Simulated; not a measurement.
# ThRu3B2 (ThB2Ru3-type): Hubbard U from linear response, part 3 of 4

Aim: compute U for the open shells of ThRu3B2 (ThB2Ru3-type) from the response of their occupations, under several protocols, and apply it.

DFT with U by linear response, scalar-relativistic, plane waves, PAW.

## (4) r²SCAN, self-consistent, started from U = 0, 2×2×2 q-mesh, all-electron orthogonalised atomic projectors

Input file input.yaml:

```yaml
crystal:
  lattice:
    - [5.5355618425, 0.0, 0.0]
    - [-2.7677809212, 4.7939371798, 0.0]
    - [0.0, 0.0, 3.0616190397]
  atoms:
    - { symbol: Th, position: [0.0, 0.0, 0.0] }
    - { symbol: B, position: [0.3333333333, 0.6666666667, 0.0] }
    - { symbol: B, position: [0.6666666667, 0.3333333333, 0.0] }
    - { symbol: Ru, position: [0.5, 0.0, 0.5] }
    - { symbol: Ru, position: [0.5, 0.5, 0.5] }
    - { symbol: Ru, position: [0.0, 0.5, 0.5] }
basis:
  ecutwfc: 500
  ecutrho_ratio: 4
kpoints:
  mp_grid: { grid: [6, 6, 8] }
hamiltonian:
  xc: r2scan
  hubbard:
    sites: [{ species: Th, l: f, u_eff: self-consistent }]
    lr: { qmesh: [2, 2, 2], max_cycles: 8 }
scf:
  occupations: { method: gaussian, width: 0.05 }
output:
  forces: true
  stress: true
  eigenvalues: true
  populations: true
  hubbard: { sites: [{ species: Th, l: f }] }
  dos: { projected: true, de: 0.02 }
  write_density: true
  write_potential: true
  elf: true
  volumetric_format: npy
```

Run with:

```console
dft run input.yaml --threads 8 --pin off --max-ram 12288MiB --backend cpu --events-out ev --progress --plain --runs-dir out
```

Output:

```text
Warning: output.stress: scf.convergence.dr2_threshold = 1e-7 eV (the SCF's general default) is looser than the 6e-10 eV advised for a printed stress (1e-10 eV for each atom of the cell: 6). What an SCF threshold leaves in a stress goes as its square root, and in the free energy as the threshold itself, and one threshold admits the most on a small cell: of the crystals measured, under no hybrid functional and no lock of the moments, on runs that ended without the residual-converged pass, on stresses that held no estimate of that error, the worst erred by over 100 MPa in a component at 1e-7 eV an atom and by under 5 at 1e-10. Set scf.convergence.dr2_threshold to 6e-10 eV or tighter. The threshold is an SCF's pass mark: one that does not reach it within its budget of iterations ends unconverged, or closes short of it on a stop that the run arms, and scf.convergence.dr2_threshold's page says what that costs each kind of run
Warning: RAYON_NUM_THREADS=8 ignored (pool sized by the plan → 8); use --threads N
Th: projections on atomic orbitals take those of the free atom [Xe 4f14 5d10] 5f0 6s2 6p6 6d2 7s2, of charge +0.00 (hamiltonian.pseudopotentials.projection_atoms); the dataset's partial waves leave at most 9.8e-5 of an orbital's norm unspanned inside its sphere
B: projections on atomic orbitals take those of the free atom [He] 2s2 2p1, of charge +0.00 (hamiltonian.pseudopotentials.projection_atoms); the dataset's partial waves leave at most 3.0e-9 of an orbital's norm unspanned inside its sphere
Ru: projections on atomic orbitals take those of the free atom [Ar 3d10] 4s2 4p6 4d7 5s1, of charge +0.00 (hamiltonian.pseudopotentials.projection_atoms); the dataset's partial waves leave at most 8.1e-6 of an orbital's norm unspanned inside its sphere
Engine: dft, aarch64-unknown-linux-gnu
Pseudopotentials: kind: paw
Pseudopotential: Th, paw, valence charge 12, recommended cutoff 500 eV (meta_gga), Th.paw
Pseudopotential: B, paw, valence charge 3, recommended cutoff 500 eV (meta_gga), B.paw
Pseudopotential: Ru, paw, valence charge 16, recommended cutoff 500 eV (meta_gga), Ru.paw
Functional definition: r2SCAN
  parameter k0 = 0.174
  parameter k1 = 0.065
  parameter a1 = 4.9479
  exchange = r2scan_x(k0 = k0, k1 = k1, a1 = a1)
  correlation = r2scan_c
davidson cushion auto → off  (block headroom 7 ≥ Hubbard manifold empty extent 7; pin scf.eigensolver.cushion to override)
LR-U cycle 1: input U_eff = [0.000] eV
Crystal: 6 atoms, lattice volume = 81.247 Å³
Basis set: ecut = 500 eV, 2081 PW (Γ), exchange–correlation on 180×180×96 points (64 copies of the dense FFT grid, shifted against one another)
Bands: 40, of which v1, the nominal top of the filled ones, is band 33 counted from 1 (32 counted from 0)
Symmetry: 24 space group operations
Space group: P6/mmm (ITA 191), of the structure as read, at distance tolerance 4.3e-5 Å
k-points: 35 of 288
Non-local potential: Th, projectors of the file, l = 0: 3, l = 1: 2, l = 2: 2, l = 3: 3
Non-local potential: B, projectors of the file, l = 0: 2, l = 1: 2, l = 2: 1
Non-local potential: Ru, projectors of the file, l = 0: 3, l = 1: 2, l = 2: 2, l = 3: 1
PAW form: soft (Blöchl's): semilocal exchange-correlation on the pseudo side does not see the compensation charge
PAW frozen core: Th, regenerated for the run's functional (the file was generated under x = pbe(κ = 0.804, μ = 0.2195149727645171), c = pbe(β = 0.06672455060314922))
PAW frozen core: B, regenerated for the run's functional (the file was generated under x = pbe(κ = 0.804, μ = 0.2195149727645171), c = pbe(β = 0.06672455060314922))
PAW frozen core: Ru, regenerated for the run's functional (the file was generated under x = pbe(κ = 0.804, μ = 0.2195149727645171), c = pbe(β = 0.06672455060314922))
PAW one-centre angular grid: Th, 974 points (default); XC on 160 Gauss nodes
PAW one-centre angular grid: B, 302 points (default); XC on 160 Gauss nodes
PAW one-centre angular grid: Ru, 590 points (default); XC on 160 Gauss nodes
Initial density: superposition of atomic densities (chi_scale 0.1, normalization cell, long waves kept (reshape's long-wave potential 0.00 eV rms))
Initial wavefunctions: pseudopotential atomic-orbital guess
Functional: x = r2scan, c = r2scan; τ floored in thin density (d = 2e-4 eV/Å³)
SCF iter   1: F=—  HF=-31243.332605 eV  |F-HF|=—  |Δ(HF+E_count)|=         —  Δρ=2.44e-1  dr2=1.04e2  dr2_τ=3.72e0  ethr=1.00e-1  ⟨swp⟩=3.0  Hψ=3895  notcnv=0
preconditioner: auto → Kerker (q_TF=auto, 2.635 Å⁻¹)  [metal: Δε(μ)=0.019 eV  Ē_g=7.483 eV  σ=0.050 eV  W_gap=0.21  n_scr=32 (ndim 8)  ℏωp=26.1 eV  f_vac=0.000  D(μ)=7.77/eV (n_scr^D=100)]
SCF iter   2: F=—  HF=-31233.220292 eV  |F-HF|=—  |Δ(HF+E_count)|=    1.01e1  Δρ=7.91e-2  dr2=8.43e0  dr2_τ=4.58e0  ethr=1.00e-1  ⟨swp⟩=5.4  Hψ=3893  notcnv=0
SCF iter   3: F=—  HF=-31233.162503 eV  |F-HF|=—  |Δ(HF+E_count)|=   5.78e-2  Δρ=3.96e-2  dr2=1.94e0  dr2_τ=6.93e-2  ethr=1.28e-2  ⟨swp⟩=3.8  Hψ=2978  notcnv=0  defer=9
SCF iter   4: F=—  HF=-31233.183907 eV  |F-HF|=—  |Δ(HF+E_count)|=   2.14e-2  Δρ=2.44e-2  dr2=1.21e0  dr2_τ=1.01e-1  ethr=2.94e-3  ⟨swp⟩=5.7  Hψ=4165  notcnv=0  defer=21
SCF iter   5: F=—  HF=-31233.091950 eV  |F-HF|=—  |Δ(HF+E_count)|=   9.20e-2  Δρ=1.27e-2  dr2=3.30e-1  dr2_τ=2.84e-3  ethr=1.84e-3  ⟨swp⟩=2.2  Hψ=2807  notcnv=0  defer=1
iter 6 solved again at ethr=1.90e-5 eV; its pass at ethr=5.00e-4 eV (dr2=1.25e-2 eV) is discarded
SCF iter   6: F=—  HF=-31233.077515 eV  |F-HF|=—  |Δ(HF+E_count)|=   1.44e-2  Δρ=2.84e-3  dr2=1.12e-2  dr2_τ=1.18e-4  ethr=1.90e-5  ⟨swp⟩=4.5  Hψ=6425  notcnv=0  defer=10
eigensolver tolerance schedule: the retry pair's looser diagonalisation over-reported the residual by 0.11 of it (diagonalisation noise at 0.12 of the residual, at the tolerance the schedule requests for it); recorded, not acted on — ethr = c·dr2/N_el stays at c = 1.0e-1
SCF iter   7: F=—  HF=-31233.077307 eV  |F-HF|=—  |Δ(HF+E_count)|=   2.09e-4  Δρ=1.50e-3  dr2=2.19e-3  dr2_τ=1.92e-4  ethr=1.70e-5  ⟨swp⟩=5.7  Hψ=3615  notcnv=0  defer=21
SCF iter   8: F=—  HF=-31233.077061 eV  |F-HF|=—  |Δ(HF+E_count)|=   2.46e-4  Δρ=2.31e-4  dr2=3.81e-5  dr2_τ=2.71e-6  ethr=3.31e-6  ⟨swp⟩=3.7  Hψ=3043  notcnv=0  defer=5
SCF iter   9: F=—  HF=-31233.077090 eV  |F-HF|=—  |Δ(HF+E_count)|=   2.84e-5  Δρ=8.58e-5  dr2=7.87e-6  dr2_τ=9.02e-7  ethr=5.77e-8  ⟨swp⟩=5.1  Hψ=4183  notcnv=0  defer=6
[... 6 lines left out ...]
SCF 1 converged in 15 iterations: F = -31233.077089 eV  dr2 = 5.05e-12
NSCF: frozen V_eff on 35 k-points
NSCF: frozen V_eff on 130 k-points
DFPT response loops at q = (0, -0.5, 0) (fractional): preconditioner auto → Kerker (q_TF=auto, 2.635 Å⁻¹) (partly filled bands, converged f_vac=0.000); β = 1.00, the filter's whole step (`scf.mixing.beta` (0.50) is not read by the response loops under this deck's `scf.mixing.preconditioner`; to damp them name `kerker` or `kerker_dos`, under which they read `scf.mixing.beta`, and type it under 1.00, their step now; both keys bind the ground state too); Broyden in place of MSR1
NSCF: frozen V_eff on 130 k-points
DFPT response loops at q = (0, -0.5, -0.5) (fractional): mixed as the last ones told, above
NSCF: frozen V_eff on 35 k-points
DFPT response loops at q = (0, 0, 0) (fractional): mixed as the last ones told, above
NSCF: frozen V_eff on 70 k-points
DFPT response loops at q = (0, 0, -0.5) (fractional): mixed as the last ones told, above
LR-U cycle 1: largest |computed − input| of the U and V asked for = 2.0584 eV
LR-U cycle 2: input U_eff = [2.058] eV
Initial density: handed on by an earlier stage of this run
Initial wavefunctions: pseudopotential atomic-orbital guess (no wavefunctions were taken with the density)
[... 2 lines left out ...]
preconditioner: auto → Kerker (q_TF=auto, 2.635 Å⁻¹)  [metal: Δε(μ)=0.004 eV  Ē_g=7.977 eV  σ=0.050 eV  W_gap=0.05  n_scr=32 (ndim 8)  ℏωp=26.1 eV  f_vac=0.000  D(μ)=4.67/eV (n_scr^D=44)]
[... 12 lines left out ...]
SCF 2 converged in 12 iterations: F = -31232.454809 eV  dr2 = 2.15e-12
NSCF: frozen V_eff on 35 k-points
NSCF: frozen V_eff on 130 k-points
DFPT response loops at q = (0, -0.5, 0) (fractional): mixed as the last ones told, above
NSCF: frozen V_eff on 130 k-points
DFPT response loops at q = (0, -0.5, -0.5) (fractional): mixed as the last ones told, above
NSCF: frozen V_eff on 35 k-points
DFPT response loops at q = (0, 0, 0) (fractional): mixed as the last ones told, above
NSCF: frozen V_eff on 70 k-points
DFPT response loops at q = (0, 0, -0.5) (fractional): mixed as the last ones told, above
LR-U cycle 2: largest |computed − input| of the U and V asked for = 0.4441 eV
LR-U cycle 3: input U_eff = [1.614] eV
[... 2 lines left out ...]
preconditioner: auto → Kerker (q_TF=auto, 2.635 Å⁻¹)  [metal: Δε(μ)=0.007 eV  Ē_g=7.872 eV  σ=0.050 eV  W_gap=0.08  n_scr=32 (ndim 8)  ℏωp=26.1 eV  f_vac=0.000  D(μ)=6.65/eV (n_scr^D=68)]
[... 6 lines left out ...]
eigensolver tolerance schedule: the retry pair's looser diagonalisation over-reported the residual by 0.32 of it (diagonalisation noise at 0.34 of the residual, at the tolerance the schedule requests for it); recorded, not acted on — ethr = c·dr2/N_el stays at c = 1.0e-1
[... 4 lines left out ...]
SCF 3 converged in 10 iterations: F = -31232.576126 eV  dr2 = 4.44e-12
NSCF: frozen V_eff on 35 k-points
NSCF: frozen V_eff on 130 k-points
DFPT response loops at q = (0, -0.5, 0) (fractional): mixed as the last ones told, above
NSCF: frozen V_eff on 130 k-points
DFPT response loops at q = (0, -0.5, -0.5) (fractional): mixed as the last ones told, above
NSCF: frozen V_eff on 35 k-points
DFPT response loops at q = (0, 0, 0) (fractional): mixed as the last ones told, above
NSCF: frozen V_eff on 70 k-points
DFPT response loops at q = (0, 0, -0.5) (fractional): mixed as the last ones told, above
LR-U cycle 3: largest |computed − input| of the U and V asked for = 0.0297 eV
LR-U cycle 4: input U_eff = [1.644] eV
[... 2 lines left out ...]
preconditioner: auto → Kerker (q_TF=auto, 2.635 Å⁻¹)  [metal: Δε(μ)=0.005 eV  Ē_g=7.885 eV  σ=0.050 eV  W_gap=0.05  n_scr=32 (ndim 8)  ℏωp=26.1 eV  f_vac=0.000  D(μ)=6.45/eV (n_scr^D=68)]
[... 7 lines left out ...]
eigensolver tolerance schedule calibrated: the retry pair's looser diagonalisation under-reported the residual by θ = 0.16 (0.16/decade); ethr = c·dr2/N_el runs at the constant in force after the calibration composes with the one it found (an armed cap, an earlier calibration), c = 4.0e-2
[... 2 lines left out ...]
SCF 4 converged in 9 iterations: F = -31232.567806 eV  dr2 = 7.71e-13
NSCF: frozen V_eff on 35 k-points
NSCF: frozen V_eff on 130 k-points
DFPT response loops at q = (0, -0.5, 0) (fractional): mixed as the last ones told, above
NSCF: frozen V_eff on 130 k-points
DFPT response loops at q = (0, -0.5, -0.5) (fractional): mixed as the last ones told, above
NSCF: frozen V_eff on 35 k-points
DFPT response loops at q = (0, 0, 0) (fractional): mixed as the last ones told, above
NSCF: frozen V_eff on 70 k-points
DFPT response loops at q = (0, 0, -0.5) (fractional): mixed as the last ones told, above
LR-U cycle 4: largest |computed − input| of the U and V asked for = 0.0029 eV
LR-U result after 4 cycle(s), on the 2×2×2 q mesh at shift [0, 0, 0]:
  orbit [0]: n₀ = 0.5851, χ₀ = -0.2038 eV⁻¹, χ = -0.1531 eV⁻¹, U = 1.641 eV (written back: yes)
  q = [0.0000, 0.0000, 0.0000], weight 0.1250: sites [0] shifted on 35 pairs of k-points with 40 bands, 6 passes, the loops' stops and last bands leave some 6.9e-5 eV⁻¹ in χ
  q = [0.0000, 0.0000, -0.5000], weight 0.1250: sites [0] shifted on 35 pairs of k-points with 40 bands, 4 passes, the loops' stops and last bands leave some 6.4e-5 eV⁻¹ in χ
  q = [0.0000, -0.5000, 0.0000], weight 0.3750: sites [0] shifted on 65 pairs of k-points with 40 bands, 6 passes, the loops' stops and last bands leave some 7.4e-5 eV⁻¹ in χ
  q = [0.0000, -0.5000, -0.5000], weight 0.3750: sites [0] shifted on 65 pairs of k-points with 40 bands, 4 passes, the loops' stops and last bands leave some 7.0e-5 eV⁻¹ in χ
SCF iter   1: F=—  HF=-31241.844510 eV  |F-HF|=—  |Δ(HF+E_count)|=         —  Δρ=2.16e-1  dr2=7.22e1  dr2_τ=2.84e0  ethr=3.10e-3  ⟨swp⟩=5.2  Hψ=4701  notcnv=0
preconditioner: auto → Kerker (q_TF=auto, 2.635 Å⁻¹)  [metal: Δε(μ)=0.028 eV  Ē_g=7.868 eV  σ=0.050 eV  W_gap=0.31  n_scr=32 (ndim 8)  ℏωp=26.1 eV  f_vac=0.000  D(μ)=3.43/eV (n_scr^D=32)]
SCF iter   2: F=—  HF=-31232.190697 eV  |F-HF|=—  |Δ(HF+E_count)|=    9.65e0  Δρ=5.73e-2  dr2=3.58e0  dr2_τ=2.93e0  ethr=3.10e-3  ⟨swp⟩=4.1  Hψ=3866  notcnv=0  defer=66
SCF iter   3: F=—  HF=-31232.522166 eV  |F-HF|=—  |Δ(HF+E_count)|=   3.31e-1  Δρ=2.64e-2  dr2=4.33e-1  dr2_τ=1.73e-2  ethr=3.10e-3  ⟨swp⟩=2.5  Hψ=2269  notcnv=0  defer=56
SCF iter   4: F=—  HF=-31232.569074 eV  |F-HF|=—  |Δ(HF+E_count)|=   4.69e-2  Δρ=6.68e-3  dr2=8.24e-2  dr2_τ=1.34e-2  ethr=6.56e-4  ⟨swp⟩=3.9  Hψ=2854  notcnv=0  defer=55
SCF iter   5: F=—  HF=-31232.566397 eV  |F-HF|=—  |Δ(HF+E_count)|=   2.68e-3  Δρ=2.23e-3  dr2=6.76e-3  dr2_τ=2.61e-4  ethr=1.25e-4  ⟨swp⟩=2.3  Hψ=2234  notcnv=0  defer=58
SCF iter   6: F=—  HF=-31232.568329 eV  |F-HF|=—  |Δ(HF+E_count)|=   1.93e-3  Δρ=8.39e-4  dr2=4.37e-4  dr2_τ=1.63e-5  ethr=1.02e-5  ⟨swp⟩=2.1  Hψ=1914  notcnv=0  defer=58
SCF iter   7: F=—  HF=-31232.568599 eV  |F-HF|=—  |Δ(HF+E_count)|=   2.70e-4  Δρ=2.56e-4  dr2=8.61e-5  dr2_τ=7.60e-6  ethr=6.63e-7  ⟨swp⟩=2.0  Hψ=2148  notcnv=0  defer=58
SCF iter   8: F=—  HF=-31232.568611 eV  |F-HF|=—  |Δ(HF+E_count)|=   1.22e-5  Δρ=7.44e-5  dr2=1.07e-5  dr2_τ=2.08e-7  ethr=1.30e-7  ⟨swp⟩=2.0  Hψ=2101  notcnv=0  defer=58
SCF iter   9: F=—  HF=-31232.568611 eV  |F-HF|=—  |Δ(HF+E_count)|=   4.76e-7  Δρ=1.58e-5  dr2=5.37e-7  dr2_τ=9.75e-9  ethr=1.62e-8  ⟨swp⟩=2.0  Hψ=2433  notcnv=0  defer=58
SCF iter  10: F=-31232.568611 eV  HF=-31232.568611 eV  |F-HF|=1.98e-8  |Δ(HF+E_count)|=   5.16e-8  Δρ=4.60e-6  dr2=2.70e-8  dr2_τ=1.49e-9  ethr=1.52e-10  ⟨swp⟩=17.6  Hψ=11233  notcnv=0
SCF 5 converged in 10 iterations: F = -31232.568611 eV  dr2 = 2.70e-8
SCF converged after 10 iterations
Free energy (F): -31232.568611 eV
Harris-Foulkes:  -31232.568611 eV  (|F-HF|=1.98e-8)
Internal energy: -31232.560535 eV  (E = F + TS)
E sigma→0 (E₀):  -31232.564573 eV
Entropy (-TS):   -0.008076 eV (-1.346 meV/atom)
Fermi energy:    19.443482 eV
--- Per-component energies (eV) ---
  E_band       = -249.666936
  E_kinetic    = 1869.439610
  E_local      = -5197.787926  (includes V_loc(G=0)·N_el)
  E_nonlocal   = 1209.315774
  E_hartree    = 1808.075137
  E_xc         = -991.123881
  E_vxc        = -1083.333297  (∫ρ·V_xc dr)
  E_hubbard    = 0.459420  (on-site DFT+U / exact-exchange correction)
  E_vhub       = 0.438550  (the Hubbard potential's part of the band-sum identity)
  E_paw        = -22672.736300  (= ΣΔE_a)
  E_vpaw       = -734.641544  (= ΣTr[D̂ρ^β])
  E_aug_tail   = 0.000256  (compensation charges beyond the density's cutoff)
  E_vtau       = 70.738995  (kinetic-family band-sum trace: ∫τ·v_τ [+ j·A + Jᵃ·Aᵃ] dr)
  E_ewald      = -7257.380671
  E_core_change = -0.821952  (= ΣΔE_core)
  E_smearing   = -0.008076  (= −TS)
  E_closure    = 0.000000  (closes the sum)
  Σ components = -31232.568611   (vs F -31232.568611, Δ=0.00e0)
--- Forces (eV/Å), atoms counted from 1 ---
  atom   1  Th     0.00000000     0.00000000    -0.00000000
  atom   2  B     -0.00000000     0.00000000    -0.00000000
  atom   3  B      0.00000000    -0.00000000     0.00000000
  atom   4  Ru     0.00000000     0.00000000     0.00000000
  atom   5  Ru     0.00000000    -0.00000000     0.00000000
  atom   6  Ru     0.00000000     0.00000000     0.00000000
  max |Σ_I F_I| component: 9.25e-18 eV/Å
--- Stress (GPa, compression-positive) ---
        0.175928       0.000000      -0.000000
        0.000000       0.175928      -0.000000
       -0.000000      -0.000000       1.511415
  P = ⅓ Tr σ = 0.6211 GPa (6.211 kbar)
--- Band table (eV; the first three rows and the last of 35) ---
  k-point 0: bands = ["-54.9486", "-54.8788", "-54.8788", "-24.7066", "-24.2598", "-24.2598", "-24.1802", "-24.1008", "-24.1008", "-23.9273", "-23.9273", "-23.8058", "-20.9123", "1.4450", "1.4450", "3.3428", "8.7684", "13.2013", "13.2013", "13.2938", "14.4415", "14.5794", "14.9801", "16.0329", "16.0329", "17.6110", "17.6110", "18.4354", "18.4354", "19.5174", "19.5174", "19.7082", "19.7301", "19.7301", "19.8882", "21.5281", "21.5625", "21.8176", "21.8176", "22.9473"]
  k-point 1: bands = ["-54.9465", "-54.8768", "-54.8768", "-24.7030", "-24.2565", "-24.2565", "-24.2092", "-24.1268", "-24.1268", "-23.9250", "-23.9250", "-23.8038", "-20.8466", "1.5175", "1.5175", "2.5599", "9.0578", "12.4119", "13.5232", "13.5232", "14.6006", "15.4159", "15.5099", "16.1904", "16.1904", "16.8572", "16.8572", "18.4971", "18.4971", "18.9773", "18.9773", "19.4242", "20.5195", "20.5684", "20.5684", "21.2831", "21.5371", "21.8992", "21.8992", "22.7830"]
  k-point 2: bands = ["-54.9415", "-54.8718", "-54.8718", "-24.6943", "-24.2787", "-24.2482", "-24.2482", "-24.1891", "-24.1891", "-23.9191", "-23.9191", "-23.7992", "-20.6845", "1.0125", "1.7003", "1.7003", "9.8601", "11.3828", "14.3175", "14.3771", "14.3771", "15.8073", "15.8073", "16.3870", "16.6272", "16.6272", "16.6824", "18.4006", "18.4006", "18.6514", "18.6514", "18.8563", "19.9033", "19.9033", "20.7404", "21.5590", "22.0326", "22.2435", "22.2435", "23.1456"]
  k-point 34: bands = ["-54.9004", "-54.9004", "-54.8658", "-24.4209", "-24.4209", "-24.3238", "-24.3238", "-24.2771", "-24.1309", "-24.0201", "-23.8942", "-23.8942", "-20.4539", "-0.6575", "2.0220", "2.0220", "11.4127", "11.4127", "14.0891", "14.0891", "14.5477", "15.3753", "15.3753", "15.7836", "16.0650", "16.0650", "16.7361", "18.5985", "18.5985", "18.6746", "18.6746", "18.8992", "20.1816", "20.3273", "20.6669", "20.6669", "21.8205", "22.4255", "22.4255", "23.4171"]
Occupation matrices written to <dir>
--- Löwdin populations: 6 sites ---
  site symbol       q [e]
     0     Th     11.7231
     1      B      3.5477
     2      B      3.5477
     3     Ru     15.6682
     4     Ru     15.6682
     5     Ru     15.6682
  spilling = 0.002680 (of n_electrons = 66.000000)
--- Occupation matrices: 1 shell (run DFT+U table (all-electron-ortho-atomic); ε = 2.02e-4) ---
  Th0 f_5F: site group D6h (6/mmm)
  Th0 f_5F -      Tr n = 0.2927  λ = 0.027 0.038 0.039 0.039 0.049 0.051 0.051  [y(3x2-y2) 1.00 B2u(1.00) | z3 1.00 A2u(1.00) | 2× xz2 0.50 E1u(1.00) | x(x2-3y2) 1.00 B1u(1.00) | 2× z(x2-y2) 0.50 E2u(1.00)]
  Tr n, λ and their labels are of the run-group-symmetrised matrices; stabiliser: 48 of 48 elements of G0×{1,Θ} (closed), max defect 3.5e-16 at τ = 4.3e-5
```

Wall time 2.8 min (8 threads of Arm Neoverse V2, shared host); peak memory 1.7 GiB.

In short: volume 13.541 Å³/atom, pressure 0.62 GPa, a metal on this mesh.

U = χ0⁻¹ − χ⁻¹ is taken from the full response matrices; their on-site elements and the result:

| shell on atoms | occupation in the state that responds | χ0 (1/eV) | χ (1/eV) | U (eV) |
| --- | --- | --- | --- | --- |
| Th 1 | 0.59 | -0.204 | -0.153 | 1.64 |

It took 4 cycles of U.

The density of states, summed over windows 1 eV wide (Fermi level at zero):

| from | to | total | Ru 4d | B 2p | Th 6d | Th 5f |
| --- | --- | --- | --- | --- | --- | --- |
| -7 | -6 | 0.28 | 0.11 | 0.08 | 0.02 | 0.00 |
| -6 | -5 | 1.97 | 0.90 | 0.63 | 0.12 | 0.01 |
| -5 | -4 | 5.06 | 3.02 | 1.23 | 0.33 | 0.03 |
| -4 | -3 | 5.90 | 3.81 | 1.01 | 0.56 | 0.07 |
| -3 | -2 | 4.50 | 3.06 | 0.75 | 0.34 | 0.06 |
| -2 | -1 | 6.02 | 4.56 | 0.32 | 0.61 | 0.16 |
| -1 | 0 | 6.01 | 4.74 | 0.41 | 0.38 | 0.21 |
| 0 | 1 | 2.39 | 1.16 | 0.27 | 0.60 | 0.18 |
| 1 | 2 | 2.18 | 1.21 | 0.24 | 0.31 | 0.25 |

Below -7 eV the file holds 3.9 more states, down to its end at -10 eV.

[end of part 3 of 4]
